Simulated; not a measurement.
**C2H3Ga: a spread of methods and bases**

Aim: run C2H3Ga under a spread of inputs, and see what each costs and gives.

Method: the settings change from run to run; program: unnamed code, Gaussian basis.

## (1) The molecule

The structure was relaxed beforehand with PBE0-D4 in a triple-zeta def2 set.

SMILES `C#[C][GaH2]`, 6 atoms, charge 0, spin multiplicity 1.

Atoms are counted from 1 here; the program's logs count them from 0.

Bond lengths: C1–C2 1.210 Å, C1–H4 1.067 Å, C2–Ga3 1.916 Å, Ga3–H5 1.560 Å, Ga3–H6 1.560 Å. Angles: C2–C1–H4 180.0°, C1–C2–Ga3 179.9°, C2–Ga3–H5 118.1°, C2–Ga3–H6 118.1°, H5–Ga3–H6 123.8°.

## (2) BHLYP/STO-3G

This run has D3(BJ) with three-body dispersion, high accuracy.

Contents of in.yaml:

```yaml
crystal:
  periodic: [false, false, false]
  atoms:
    - {symbol: C, position_ang: [-1.232679, -1.331657, -0.249931]}
    - {symbol: C, position_ang: [-0.419038, -0.451760, -0.086229]}
    - {symbol: Ga, position_ang: [0.870608, 0.940768, 0.176286]}
    - {symbol: H, position_ang: [-1.950111, -2.107405, -0.394658]}
    - {symbol: H, position_ang: [1.778603, 1.339158, -1.028324]}
    - {symbol: H, position_ang: [0.952637, 1.610885, 1.582876]}
basis:
  gaussian: {orbitals: STO-3G}
hamiltonian: {xc: {name: BHLYP}, dispersion: d3bjatm}
accuracy: high
```

Started as:

```sh
> dft run in.yaml --threads 4 --pin off --events-out ev --progress --plain --max-ram 10444MiB
```

The log of the run:

```text
Functional definition: BHLYP
  name "BHLYP"
  cite "Becke, J. Chem. Phys. 98, 1372 (1993) doi:10.1063/1.464304"
  cite "Becke, Phys. Rev. A 38, 3098 (1988) doi:10.1103/PhysRevA.38.3098"
  cite "Lee, Yang & Parr, Phys. Rev. B 37, 785 (1988) doi:10.1103/PhysRevB.37.785"
  parameter a = 0.5
  exchange = (1 - a)*b88_x + a*exact_x
  correlation = lyp_c
482 factors; integrals over basis functions are off by at most 3.5e-9 eV
mean field evaluation 1: about -53305.1112 eV, gradient 5.9e2 eV
mean field evaluation 2: about -53438.2186 eV, gradient 1.3e2 eV
mean field evaluation 4: about -53796.9281 eV, gradient 1.1e2 eV
mean field evaluation 8: about -53853.6423 eV, gradient 2.5e1 eV
mean field evaluation 16: about -53855.9184 eV, gradient 1.7e-1 eV
mean field evaluation 32: about -53855.9822 eV, gradient 6.3e-1 eV
mean field evaluation 64: about -53855.9492 eV, gradient 2.5e0 eV
mean field -53855.98525034 eV, -1979.1709530521 hartree, gradient 2.4e-8 eV, S^2 0.000000; 6 other end points of the search recorded, 0 dependent functions left out
reference -53855.98527212 eV, -1979.1709538524 hartree; 23, 23 occupied and 8, 8 virtual orbitals, 482 factors
Total energy: -53856.12050315 eV, -1979.1759235011 hartree
```

Run time: 1.4 s. Hardware: 4 threads of Arm Neoverse V2, shared host; peak memory 0.31 GiB.

## (3) BHLYP/cc-pVTZ-DK

Set apart from the defaults: multiplicity 3, D4 dispersion.

in.yaml, as its differences from that of step 2:

```diff
@@ -10,4 +10,5 @@
 basis:
-  gaussian: {orbitals: STO-3G}
-hamiltonian: {xc: {name: BHLYP}, dispersion: d3bjatm}
-accuracy: high
+  gaussian: {orbitals: cc-pVTZ-DK}
+magnetization: {spin_polarized: true, initial_magnetization: 2}
+hamiltonian: {xc: {name: BHLYP}, dispersion: d4}
+output: {forces: true}
```

Launched as before.

The log of the run:

```text
Functional definition: BHLYP
  name "BHLYP"
  cite "Becke, J. Chem. Phys. 98, 1372 (1993) doi:10.1063/1.464304"
  cite "Becke, Phys. Rev. A 38, 3098 (1988) doi:10.1103/PhysRevA.38.3098"
  cite "Lee, Yang & Parr, Phys. Rev. B 37, 785 (1988) doi:10.1103/PhysRevB.37.785"
  parameter a = 0.5
  exchange = (1 - a)*b88_x + a*exact_x
  correlation = lyp_c
1012 factors; their error is unknown
mean field evaluation 1: about -54999.9220 eV, gradient 4.0e1 eV
mean field evaluation 2: about -54969.3432 eV, gradient 7.2e1 eV
mean field evaluation 4: about -55009.7999 eV, gradient 7.4e0 eV
mean field evaluation 8: about -55010.2702 eV, gradient 7.2e-1 eV
mean field evaluation 16: about -55010.7878 eV, gradient 2.4e-1 eV
mean field evaluation 32: about -55010.9195 eV, gradient 5.7e-1 eV
mean field -55010.92879209 eV, -2021.6143453627 hartree, gradient 9.0e-6 eV, S^2 2.006741; 3 other end points of the search recorded, 0 dependent functions left out
the calculation of the forces begins
reference -55010.92896135 eV, -2021.6143515828 hartree; 24, 22 occupied and 121, 123 virtual orbitals, 1012 factors
Total energy: -55011.06032783 eV, -2021.6191792119 hartree
Relativity: scalar
Atom 0 at    -1.232679    -1.331657    -0.249931 Å, force    -5.377655    -5.814241    -1.084672 eV/Å
Atom 1 at    -0.419038    -0.451760    -0.086229 Å, force     5.066141     5.476708     1.022866 eV/Å
Atom 2 at     0.870608     0.940768     0.176286 Å, force     0.413722     0.444910     0.083294 eV/Å
Atom 3 at    -1.950111    -2.107405    -0.394658 Å, force     0.306332     0.331521     0.061980 eV/Å
Atom 4 at     1.778603     1.339158    -1.028324 Å, force    -0.268401    -0.198421     0.160838 eV/Å
Atom 5 at     0.952637     1.610885     1.582876 Å, force    -0.140139    -0.240477    -0.244308 eV/Å
Dipole moment:    -0.476695    -0.515079    -0.096500 e Å
```

Run time: 9 s. Hardware: 4 threads of Arm Neoverse V2, shared host; peak memory 0.52 GiB.

Largest force 7.994 eV/Å, dipole 3.40 D, ⟨S²⟩ 2.007.

## (4) PBE0-DH/cc-pVDZ

Options: charge +1, multiplicity 2, finite nuclei.

in.yaml, as its differences from that of step 3:

```diff
@@ -10,5 +10,6 @@
 basis:
-  gaussian: {orbitals: cc-pVTZ-DK}
-magnetization: {spin_polarized: true, initial_magnetization: 2}
-hamiltonian: {xc: {name: BHLYP}, dispersion: d4}
+  gaussian: {orbitals: cc-pVDZ, nuclear_model: gaussian}
+total_charge: 1
+magnetization: {spin_polarized: true, initial_magnetization: 1}
+hamiltonian: {xc: {name: PBE0-DH}}
 output: {forces: true}
```

Same command.

The log of the run:

```text
Functional definition: PBE0-DH
  name "PBE0-DH"
  cite "Brémond & Adamo, J. Chem. Phys. 135, 024106 (2011) doi:10.1063/1.3604569"
  cite "Perdew, Burke & Ernzerhof, Phys. Rev. Lett. 77, 3865 (1996) doi:10.1103/PhysRevLett.77.3865"
  parameter a = 1/2
  parameter c = 1/8
  exchange = (1 - a)*pbe_x + a*exact_x
  correlation = (1 - c)*pbe_c + c*(mp2_os + mp2_ss)
718 factors; integrals over basis functions are off by at most 9.5e-4 eV
mean field evaluation 1: about -54463.3559 eV, gradient 3.5e1 eV
mean field evaluation 2: about -54463.4813 eV, gradient 3.5e1 eV
mean field evaluation 4: about -54471.6646 eV, gradient 7.6e0 eV
mean field evaluation 8: about -54472.5184 eV, gradient 1.4e0 eV
mean field evaluation 16: about -54472.5797 eV, gradient 1.1e-3 eV
mean field evaluation 32: about -54472.1867 eV, gradient 1.9e0 eV
mean field evaluation 64: about -54472.4703 eV, gradient 3.5e0 eV
mean field -54472.57973916 eV, -2001.8303825733 hartree, gradient 5.3e-6 eV, S^2 0.759492; 6 other end points of the search recorded, 0 dependent functions left out
11 core orbitals not correlated: weight in the atoms' cores, before any rotation towards them, 1.000 or more for the frozen orbitals, at most 0.000 for the correlated occupied ones
reference -54472.57975831 eV, -2001.8303832772 hartree; 12, 11 occupied and 47, 48 virtual orbitals, 718 factors
second order -10.31318032 eV of doubles, -0.00000000 eV of singles
the calculation of the forces begins
Total energy: -54473.86890585 eV, -2001.8777585754 hartree
Atom 0 at    -1.232679    -1.331657    -0.249931 Å, force    -2.690138    -2.908822    -0.543676 eV/Å
Atom 1 at    -0.419038    -0.451760    -0.086229 Å, force     2.897540     3.132874     0.586008 eV/Å
Atom 2 at     0.870608     0.940768     0.176286 Å, force     0.335791     0.362147     0.066039 eV/Å
Atom 3 at    -1.950111    -2.107405    -0.394658 Å, force    -0.411984    -0.445231    -0.082535 eV/Å
Atom 4 at     1.778603     1.339158    -1.028324 Å, force    -0.045909    -0.076901    -0.075036 eV/Å
Atom 5 at     0.952637     1.610885     1.582876 Å, force    -0.085300    -0.064066     0.049199 eV/Å
Dipole moment:    -0.539640    -0.583167    -0.109071 e Å
```

Run time: 3.6 s. Hardware: 4 threads of Arm Neoverse V2, shared host; peak memory 0.31 GiB.

Largest force 4.307 eV/Å, ⟨S²⟩ 0.759.

## (5) PBE-QIDH/6-31G

Set apart from the defaults: atoms shaken by 0.03 Å.

Contents of in.yaml:

```yaml
crystal:
  periodic: [false, false, false]
  atoms:
    - {symbol: C, position_ang: [-1.245412, -1.326775, -0.277961]}
    - {symbol: C, position_ang: [-0.410025, -0.396017, -0.067523]}
    - {symbol: Ga, position_ang: [0.901032, 0.953158, 0.197228]}
    - {symbol: H, position_ang: [-1.927457, -2.088115, -0.443898]}
    - {symbol: H, position_ang: [1.746421, 1.361709, -1.022894]}
    - {symbol: H, position_ang: [0.910186, 1.615326, 1.592180]}
basis:
  gaussian: {orbitals: 6-31G}
hamiltonian: {xc: {name: PBE-QIDH}}
output: {forces: true}
```

The command is unchanged.

The log of the run:

```text
Functional definition: PBE-QIDH
  name "PBE-QIDH"
  cite "Brémond, Sancho-García, Pérez-Jiménez & Adamo, J. Chem. Phys. 141, 031101 (2014) doi:10.1063/1.4890314"
  cite "Perdew, Burke & Ernzerhof, Phys. Rev. Lett. 77, 3865 (1996) doi:10.1103/PhysRevLett.77.3865"
  parameter a = 3^(-1/3)
  parameter c = 1/3
  exchange = (1 - a)*pbe_x + a*exact_x
  correlation = (1 - c)*pbe_c + c*(mp2_os + mp2_ss)
600 factors; integrals over basis functions are off by at most 6.4e-4 eV
mean field evaluation 1: about -54462.4307 eV, gradient 2.3e1 eV
mean field evaluation 2: about -54462.5445 eV, gradient 2.2e1 eV
mean field evaluation 4: about -54463.9428 eV, gradient 4.3e0 eV
mean field evaluation 8: about -54463.9904 eV, gradient 4.2e-1 eV
mean field evaluation 16: about -54463.9908 eV, gradient 3.1e-5 eV
mean field -54463.99081275 eV, -2001.5147453496 hartree, gradient 2.9e-6 eV, S^2 0.000000; 0 other end points of the search recorded, 0 dependent functions left out
11 core orbitals not correlated: weight in the atoms' cores, before any rotation towards them, 1.000 or more for the frozen orbitals, at most 0.000 for the correlated occupied ones
reference -54463.99082664 eV, -2001.5147458601 hartree; 12, 12 occupied and 30, 30 virtual orbitals, 600 factors
second order -12.43275022 eV of doubles, -0.00000000 eV of singles
the calculation of the forces begins
Total energy: -54468.13507671 eV, -2001.6670442412 hartree
Atom 0 at    -1.245412    -1.326775    -0.277961 Å, force     3.359613     3.731763     0.856730 eV/Å
Atom 1 at    -0.410025    -0.396017    -0.067523 Å, force    -2.575048    -3.043223    -0.719630 eV/Å
Atom 2 at     0.901032     0.953158     0.197228 Å, force    -0.317344     0.082121     0.020203 eV/Å
Atom 3 at    -1.927457    -2.088115    -0.443898 Å, force    -0.903191    -0.967945    -0.210560 eV/Å
Atom 4 at     1.746421     1.361709    -1.022894 Å, force     0.265568     0.075618    -0.146580 eV/Å
Atom 5 at     0.910186     1.615326     1.592180 Å, force     0.170402     0.121665     0.199837 eV/Å
Dipole moment:     0.010395    -0.060746    -0.011357 e Å
```

It took 1.1 s on 4 threads of Arm Neoverse V2, shared host; peak memory 0.31 GiB.

Largest force 5.094 eV/Å, dipole 0.30 D.

## (6) BHLYP/aug-cc-pVDZ

This run has density fitting with cc-pVTZ-jkfit.

Contents of in.yaml:

```yaml
crystal:
  periodic: [false, false, false]
  atoms:
    - {symbol: C, position_ang: [-1.232679, -1.331657, -0.249931]}
    - {symbol: C, position_ang: [-0.419038, -0.451760, -0.086229]}
    - {symbol: Ga, position_ang: [0.870608, 0.940768, 0.176286]}
    - {symbol: H, position_ang: [-1.950111, -2.107405, -0.394658]}
    - {symbol: H, position_ang: [1.778603, 1.339158, -1.028324]}
    - {symbol: H, position_ang: [0.952637, 1.610885, 1.582876]}
basis:
  gaussian: {orbitals: aug-cc-pVDZ, fitting: {mean_field: cc-pVTZ-jkfit}}
hamiltonian: {xc: {name: BHLYP}}
```

Launched as before.

The log of the run:

```text
Functional definition: BHLYP
  name "BHLYP"
  cite "Becke, J. Chem. Phys. 98, 1372 (1993) doi:10.1063/1.464304"
  cite "Becke, Phys. Rev. A 38, 3098 (1988) doi:10.1103/PhysRevA.38.3098"
  cite "Lee, Yang & Parr, Phys. Rev. B 37, 785 (1988) doi:10.1103/PhysRevB.37.785"
  parameter a = 0.5
  exchange = (1 - a)*b88_x + a*exact_x
  correlation = lyp_c
455 factors; integrals over basis functions are off by at most 3.6e-1 eV
mean field evaluation 1: about -54491.6849 eV, gradient 3.8e1 eV
mean field evaluation 2: about -54492.3605 eV, gradient 3.4e1 eV
mean field evaluation 4: about -54495.7474 eV, gradient 2.6e0 eV
mean field evaluation 8: about -54495.7622 eV, gradient 3.6e-2 eV
mean field -54495.76216497 eV, -2002.6823210083 hartree, gradient 7.3e-5 eV, S^2 0.000000; 0 other end points of the search recorded, 0 dependent functions left out
reference -54495.76235220 eV, -2002.6823278891 hartree; 23, 23 occupied and 86, 86 virtual orbitals, 455 factors
Total energy: -54495.76235220 eV, -2002.6823278891 hartree
```

It took 0.75 s on 4 threads of Arm Neoverse V2, shared host; peak memory 0.31 GiB.

(Part 1 of 2 ends here.)
